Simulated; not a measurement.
# ZrRh3: stress in a strained cell, part 2 of 2

ZrRh3 is deformed so: zz strain of -1 %. What stress and forces result, by LAPW, PAW and all-electron datasets made for the crystal?

DFT PBEsol; a database cell (COD). «Crystal datasets» are all-electron PAW datasets made for this crystal.

**5. All-electron PAW on datasets made for the crystal**

input.yaml

```yaml
crystal:
  lattice:
    - [3.92, 0.0, 0.0]
    - [0.0, 3.92, 0.0]
    - [0.0, 0.0, 3.8808]
  atoms:
    - { symbol: Zr, position: [0.0, 0.0, 0.0] }
    - { symbol: Rh, position: [0.0, 0.5, 0.5] }
    - { symbol: Rh, position: [0.5, 0.0, 0.5] }
    - { symbol: Rh, position: [0.5, 0.5, 0.0] }
kpoints:
  mp_grid: { grid: [9, 9, 9] }
scf:
  occupations: { method: fermi_dirac, width: 0.08 }
hamiltonian:
  xc: pbesol
  pseudopotentials: { kind: all_electron, datasets: crystal }
output:
  forces: true
  stress: true
  eigenvalues: true
  efg: { contact_densities: true }
```

Launch:

```sh
$ dft run input.yaml --threads 1 --pin off --max-ram 4096MiB --backend cpu --events-out ev --progress --plain --runs-dir out
```

The program printed:

```text
hamiltonian.pseudopotentials.datasets: crystal makes datasets for this crystal and solves the spheres of its atoms anew in each pass: cutoff 260.0 eV, the density's 1040.0 eV; for an error of 0.50 meV an atom under PBE, 2.0 meV for the cell; an energy difference from a run of another recipe may be off by several times the error for the cell, under r2SCAN by more, where some 0.1 meV an atom stays at smaller errors; Zr in spheres of 1.376 Å, 12 of its electrons in bands; Rh in spheres of 1.376 Å, 17 of its electrons in bands
band count auto-derived: 41 (N_el = 63.0; filled up to band 32; 38 by the electrons, moments and atoms)
Zr, Rh: output.efg is read without spin–orbit coupling, which moves field gradients at and beside such atoms by some per cent and up to a factor of two; PAW files take it under magnetization.noncollinear and magnetization.spin_orbit
Engine: dft
Pseudopotentials: kind: all_electron
Pseudopotential: Zr, paw, valence charge 12, recommended cutoff 260 eV (normal), Koelling and Harmon's equation, gaussian nucleus
Pseudopotential: Rh, paw, valence charge 17, recommended cutoff 260 eV (normal), Koelling and Harmon's equation, gaussian nucleus
Functional definition: PBEsol
  exchange = pbesol_x
  correlation = pbesol_c
Crystal: 4 atoms, lattice volume = 59.634 Å³
Basis set: ecut = 260 eV, 587 PW (Γ), exchange–correlation on 48×48×48 points (8 copies of the dense FFT grid, shifted against one another)
Bands: 41, of which v1, the nominal top of the filled ones, is band 32 counted from 1 (31 counted from 0)
Symmetry: 16 space group operations
Space group: P4/mmm (ITA 123), of the structure as read, at distance tolerance 3.9e-5 Å
k-points: 75 of 729
Non-local potential: Zr, projectors of the file, l = 0: 2, l = 1: 2, l = 2: 2
Non-local potential: Rh, projectors of the file, l = 0: 3, l = 1: 2, l = 2: 2
PAW form: soft (Blöchl's): semilocal exchange-correlation on the pseudo side does not see the compensation charge
PAW one-centre angular grid: Zr, 590 points (default); XC on its mesh's 1891 points in the sphere
PAW one-centre angular grid: Rh, 590 points (default); XC on its mesh's 1879 points in the sphere
Initial density: superposition of atomic densities (neutral atoms: chi_scale 0, normalization atom)
Initial wavefunctions: pseudopotential atomic-orbital guess
Functional: x = pbesol(κ = 0.804, μ = 0.12345679012345678), c = pbesol(β = 0.046)
iter 1 solved again at ethr=2.55e-2 eV; its pass at ethr=1.00e-1 eV (dr2=1.61e1 eV) is discarded
SCF iter   1: F=—  HF=-488247.001960 eV  |F-HF|=—  |Δ(HF+E_count)|=         —  Δρ=1.55e-1  dr2=1.68e1  ethr=2.55e-2  ⟨swp⟩=2.1  Hψ=14896  notcnv=0
preconditioner: auto → Kerker (q_TF=auto, 2.753 Å⁻¹)  [metal: Δε(μ)=0.044 eV  Ē_g=10.825 eV  σ=0.080 eV  W_gap=0.14  n_scr=18 (ndim 8)  ℏωp=29.2 eV  f_vac=0.000  D(μ)=3.00/eV (n_scr^D=26)]
iter 2 solved again at ethr=1.66e-3 eV; its pass at ethr=2.55e-2 eV (dr2=1.05e0 eV) is discarded
SCF iter   2: F=—  HF=-488244.632607 eV  |F-HF|=—  |Δ(HF+E_count)|=    2.37e0  Δρ=4.28e-2  dr2=1.04e0  ethr=1.66e-3  ⟨swp⟩=2.6  Hψ=12324  notcnv=0
SCF iter   3: F=—  HF=-488244.127818 eV  |F-HF|=—  |Δ(HF+E_count)|=   5.05e-1  Δρ=1.93e-2  dr2=2.27e-1  ethr=1.65e-3  ⟨swp⟩=2.0  Hψ=6121  notcnv=0
SCF iter   4: F=—  HF=-488244.269483 eV  |F-HF|=—  |Δ(HF+E_count)|=   1.42e-1  Δρ=2.31e-2  dr2=4.54e-1  ethr=3.61e-4  ⟨swp⟩=3.0  Hψ=8243  notcnv=0  defer=1
SCF iter   5: F=—  HF=-488244.264385 eV  |F-HF|=—  |Δ(HF+E_count)|=   5.10e-3  Δρ=6.16e-3  dr2=3.32e-2  ethr=3.61e-4  ⟨swp⟩=3.0  Hψ=6461  notcnv=0
SCF iter   6: F=—  HF=-488244.264103 eV  |F-HF|=—  |Δ(HF+E_count)|=   2.83e-4  Δρ=5.57e-3  dr2=2.55e-2  ethr=5.27e-5  ⟨swp⟩=3.0  Hψ=6589  notcnv=0
SCF iter   7: F=—  HF=-488244.263452 eV  |F-HF|=—  |Δ(HF+E_count)|=   6.50e-4  Δρ=2.89e-3  dr2=7.29e-3  ethr=4.04e-5  ⟨swp⟩=2.0  Hψ=5515  notcnv=0
SCF iter   8: F=—  HF=-488244.266670 eV  |F-HF|=—  |Δ(HF+E_count)|=   3.22e-3  Δρ=5.22e-4  dr2=1.46e-4  ethr=1.16e-5  ⟨swp⟩=2.0  Hψ=5515  notcnv=0
SCF iter   9: F=—  HF=-488244.266655 eV  |F-HF|=—  |Δ(HF+E_count)|=   1.51e-5  Δρ=1.72e-4  dr2=1.66e-5  ethr=2.32e-7  ⟨swp⟩=3.0  Hψ=6776  notcnv=0
SCF iter  10: F=—  HF=-488244.266654 eV  |F-HF|=—  |Δ(HF+E_count)|=   8.32e-7  Δρ=8.57e-5  dr2=5.96e-6  ethr=2.64e-8  ⟨swp⟩=3.0  Hψ=6227  notcnv=0
SCF iter  11: F=—  HF=-488244.266654 eV  |F-HF|=—  |Δ(HF+E_count)|=   3.11e-7  Δρ=5.29e-5  dr2=2.34e-6  ethr=9.46e-9  ⟨swp⟩=2.0  Hψ=5514  notcnv=0
SCF iter  12: F=-488244.266653 eV  HF=-488244.266653 eV  |F-HF|=1.81e-8  |Δ(HF+E_count)|=   3.00e-7  Δρ=3.82e-6  dr2=1.22e-8  ethr=3.72e-9  ⟨swp⟩=2.1  Hψ=5524  notcnv=0
SCF 1 converged in 12 iterations: F = -488244.266656 eV  dr2 = 1.22e-8
  Residual-converged pass: ⟨swp⟩=3.7  Hψ=7547  notcnv=0  max |occ|·‖R‖ = 6.6e-6 eV (tolerance 6.7e-6 eV)  dr2=1.02e-8  dr2_onsite=1.38e-8  max |Δocc| = 4.6e-10
SCF converged after 12 iterations
Free energy (F): -488244.266656 eV
Harris-Foulkes:  -488244.266656 eV  (|F-HF|=1.81e-8)
Internal energy: -488244.196058 eV  (E = F + TS)
E sigma→0 (E₀):  -488244.231357 eV
Entropy (-TS):   -0.070598 eV (-17.650 meV/atom)
Past the cutoff: the bands carry plane waves up to 1.75 times it, of which those up to 1.5 times it add -0.000547 eV an atom, each by itself; the spheres take 0.000369 eV an atom off the energy for waves past 1.75 times it
By the cutoff:   a pressure is off by up to 0.009 GPa (1.2 times the spheres' own share and the shells' term, over an atom's volume, and 0.004 GPa: a bound that held against runs at twice the plane waves)
Past the cutoffs: a stress includes 0.0003 GPa for waves and charges beyond them, in addition to the slope of what the spheres take
In the spheres:  the bands' charges fall short by 1.2e-6 e at most (sound up to 1e-3)
Fermi energy:    22.784064 eV
--- Per-component energies (eV) ---
  The terms above E_closure are by the made datasets' own strengths, without shells solved beside the bands.
--- Forces (eV/Å), atoms counted from 1 ---
  atom   1  Zr     0.00000000     0.00000000     0.00000000
  atom   2  Rh    -0.00000000     0.00000000     0.00000000
  atom   3  Rh    -0.00000000     0.00000000     0.00000000
  atom   4  Rh    -0.00000000    -0.00000000     0.00000000
  max |Σ_I F_I| component: 3.08e-29 eV/Å
--- Stress (GPa, compression-positive) ---
       -0.866902       0.000000       0.000000
        0.000000      -0.866902       0.000000
        0.000000       0.000000       0.754774
  P = ⅓ Tr σ = -0.3263 GPa (-3.263 kbar)
--- PAW observables at the nuclei: V_zz in 10²¹ V/m², potentials from the cell's mean, atoms counted from 1 ---
  atom   1  Zr V_zz =    +0.072058   η = 0.0000   by run symmetry: allowed
            electrostatic potential = -5934.014048 V   contact ρ = 489794.195696 e/Å³
  atom   2  Rh V_zz =    -4.201160   η = 0.0508   by run symmetry: allowed
            electrostatic potential = -7026.551746 V   contact ρ = 788709.526546 e/Å³
  atom   3  Rh V_zz =    -4.201160   η = 0.0508   by run symmetry: allowed
            electrostatic potential = -7026.551747 V   contact ρ = 788709.526572 e/Å³
  atom   4  Rh V_zz =    -3.772832   η = 0.0000   by run symmetry: allowed
            electrostatic potential = -7026.559328 V   contact ρ = 788709.281020 e/Å³
--- Band table (eV; the first three rows and the last of 75) ---
  k-point 0: bands = ["-55.4074", "-55.3304", "-55.3215", "-25.4344", "-23.4832", "-23.4832", "-23.4826", "-23.2661", "-23.2608", "-23.2608", "-23.0927", "-23.0927", "-23.0885", "-3.5348", "-3.5348", "-3.5327", "15.7228", "17.2191", "17.2269", "17.5201", "17.7602", "17.7731", "17.7731", "20.6204", "20.6204", "20.7176", "22.4612", "22.5662", "23.4207", "23.8495", "23.9237", "23.9237", "26.5484", "26.5484", "26.6393", "26.6778", "26.7479"]
  k-point 1: bands = ["-55.4053", "-55.3304", "-55.3236", "-25.4377", "-23.4763", "-23.4763", "-23.4690", "-23.2669", "-23.2623", "-23.2623", "-23.0989", "-23.0982", "-23.0982", "-3.5492", "-3.5376", "-3.5376", "15.8943", "17.3334", "17.3534", "17.6218", "17.8277", "17.8844", "17.8844", "20.6107", "20.6929", "20.6929", "22.4509", "22.4806", "23.2989", "23.4628", "23.4628", "23.8499", "25.7107", "26.3525", "26.3525", "26.5056", "27.0671"]
  k-point 2: bands = ["-55.3993", "-55.3303", "-55.3296", "-25.4459", "-23.4574", "-23.4574", "-23.4307", "-23.2687", "-23.2672", "-23.2672", "-23.1290", "-23.1124", "-23.1124", "-3.5905", "-3.5447", "-3.5447", "16.3837", "17.6349", "17.7112", "17.9093", "18.0243", "18.2131", "18.2131", "20.3156", "20.8889", "20.8889", "22.1343", "22.5132", "22.5132", "22.5148", "22.9535", "23.8510", "24.3028", "25.7294", "25.7294", "26.1765", "26.8658"]
  k-point 74: bands = ["-55.3569", "-55.3552", "-55.3461", "-25.4281", "-23.5662", "-23.4643", "-23.4642", "-23.4614", "-23.1459", "-23.1306", "-23.1293", "-23.1004", "-23.0852", "-3.5973", "-3.5906", "-3.5884", "17.5131", "17.5661", "17.5668", "17.9565", "19.9834", "20.0286", "20.1286", "20.5957", "20.7184", "20.7698", "21.0244", "21.1431", "22.9964", "23.0166", "23.1003", "23.5000", "24.2271", "24.7656", "24.7693", "26.0626", "26.0935"]
```

It took 35 s on 1 thread of Arm Neoverse V2, shared host; peak memory 0.95 GiB.

In short: pressure -0.33 GPa; no gap; Vzz Zr1 0.07 (η = 0.00), Rh2 -4.20 (η = 0.05), Rh4 -3.77 (η = 0.00) (10²¹ V/m²).

**6. Stress and forces compared**

Stress (GPa, compression positive):

| method | xx | yy | zz | yz | xz | xy |
| --- | --- | --- | --- | --- | --- | --- |
| LAPW | -0.87 | -0.87 | 0.75 | 0.00 | 0.00 | 0.00 |
| PAW | -0.87 | -0.87 | 0.75 | 0.00 | 0.00 | 0.00 |
| crystal datasets | -0.87 | -0.87 | 0.75 | 0.00 | 0.00 | 0.00 |

```
          method  pressure (GPa)  Vzz Zr1 (10²¹ V/m²)  Vzz Rh2 (10²¹ V/m²)  Vzz Rh4 (10²¹ V/m²)  SCF cycles, all passes
            LAPW           -0.33                    –                    –                    –                      12
             PAW           -0.33                 0.07                -4.17                -3.75                       6
crystal datasets           -0.33                 0.07                -4.20                -3.77                      12
```

**7. Results**

The summary covers parts 1 to 2.

| quantity | value |
| --- | --- |
| pressure | LAPW -0.33, PAW -0.33, crystal datasets -0.33 GPa |
| largest shear or deviatoric stress (LAPW) | 1.08 GPa |

In words: The largest part of the stress beyond the pressure is 1.08 GPa in size, in the zz component; the atoms are carried along and not relaxed. No run of the undeformed cell stands beside it, so the pressure holds what the given cell had before the change. PAW: stress within 0.01 GPa of LAPW. Crystal datasets: stress within 0.01 GPa of LAPW.
